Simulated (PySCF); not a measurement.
Wanted: an ASE script for a PySCF 2.14.0 run.

```yaml
Task: atomic charges
Functional: PBE0 form with 5 % exact exchange
Potentials_or_basis: DZVP-MOLOPT-HYB/GTH-HYB (UZH) (potentials made for PBE0)
k_mesh: 2 × 2 × 2
Occupations: fermi-dirac, width 0.05 eV
Spin: no spin polarisation
Symmetry: no
Density_cutoff: 50 Ha
Exponents_discarded_below_exp_to_discard: 0.02 1/bohr^2
Potentials: As GTH-HYB-q5, Te GTH-HYB-q6
conv_tol: 1e-07 Ha
max_cycle: 60
exxdiv: ewald
Coulomb_method: Gaussian density fitting (GDF)
Grid_for_exchange_and_correlation: uniform
Share_of_exact_exchange: 0.05
```

The structure of TeAs lies in TeAs.xyz:

```xyz
2
Lattice="0.0000000000 2.9676670000 2.9676670000 2.9676670000 0.0000000000 2.9676670000 2.9676670000 2.9676670000 0.0000000000" Properties=species:S:1:pos:R:3 pbc="T T T"
Te     2.9676670000      2.9676670000      2.9676670000
As     0.0000000000      0.0000000000      0.0000000000
```

The cell comes from a database or a generator and needn't be the stable form of this composition.

These files were run (other wordings do the same):

run.py

```python
import json
import numpy as np
from pyscf.pbc import gto, scf, dft, df
from pyscf.pbc.tools import pyscf_ase
from ase.io import read

atoms = read('TeAs.xyz')
cell = pyscf_ase.cell_from_ase(atoms)
cell.basis = {'As': 'DZVP-MOLOPT-HYB-GTH-q5', 'Te': 'DZVP-MOLOPT-HYB-GTH-q6'}
cell.pseudo = {'As': 'GTH-HYB-q5', 'Te': 'GTH-HYB-q6'}
cell.ke_cutoff = 50  # hartree
cell.exp_to_discard = 0.02
cell.precision = 1e-08
cell.max_memory = 5040  # MB
cell.verbose = 4
cell.build()

res = {}
kpts = cell.make_kpts([2, 2, 2])
mf = dft.KRKS(cell, kpts, xc='0.05*HF + 0.95*GGA_X_PBE, GGA_C_PBE', exxdiv='ewald')
mf = mf.density_fit()
mf.with_df._cderi_to_save = 'cderi.h5'
mf.with_df.build(j_only=False)
mf.grids = dft.gen_grid.UniformGrids(cell)
mf = mf.smearing(sigma=0.00183747, method='fermi')  # hartree
mf.conv_tol = 1e-07
mf.max_cycle = 60

mf.kernel()
res.update(converged=bool(mf.converged), e_tot=mf.e_tot, nelec=cell.nelectron, nao=cell.nao, mesh=list(map(int, cell.mesh)), a=cell.lattice_vectors().tolist(), coords=cell.atom_coords().tolist(),
           mo_energy=[np.real(x).tolist() for x in mf.mo_energy], mo_occ=[np.real(x).tolist() for x in mf.mo_occ])
res.update(e_free=mf.e_free, e_zero=mf.e_zero)
res.update(kpts=cell.get_scaled_kpts(kpts).tolist())
res['parts'] = {k: float(np.real(v)) for k, v in mf.scf_summary.items() if np.isscalar(v)}
json.dump(res, open('results.json', 'w'))
if not mf.converged:
    raise SystemExit('SCF not converged')

print('levels (eV)')
for i, kp in enumerate(res['kpts'][:40]):
    print('k %7.4f %7.4f %7.4f  ' % tuple(kp), ' '.join('%.3f' % (x * 27.211386) for x in res['mo_energy'][i][:11]))

# Mulliken populations
dm, s = np.asarray(mf.make_rdm1()), np.asarray(mf.get_ovlp())
sites = cell.aoslice_by_atom()[:, 2:]
tot = np.einsum('kij,kji->i', dm, s).real / len(kpts)
res['mulliken'] = [cell.atom_charge(i) - tot[a0:a1].sum() for i, (a0, a1) in enumerate(sites)]
print('Mulliken charges', np.round(res['mulliken'], 5))
res['meta_lowdin'] = mf.mulliken_meta()[1].tolist()
res['done'] = True
json.dump(res, open('results.json', 'w'))
```

Potentials or basis: DZVP-MOLOPT-HYB/GTH-HYB (UZH) (potentials made for PBE0).

Run with:

```console
$ OMP_NUM_THREADS=4 python -u run.py > log
```

Results of the run:

```
Band gap on the k mesh : none (metal or under the smearing width)
Meta-löwdin charges    : Te -0.45; As +0.45 e
```

Caveat: the k mesh is coarse (spacing up to 0.92 Å⁻¹), so the values aren't converged, least of all with exact exchange; on so small a mesh gaps with full-range exact exchange can be off by tenths of an eV to over 1 eV; population charges move with the basis; the basis of atomic orbitals isn't converged, which shifts pressures, moduli and gaps.

It took 28 s on 4 threads of Arm Neoverse V2, on a shared host, peak memory 0.42 GiB.
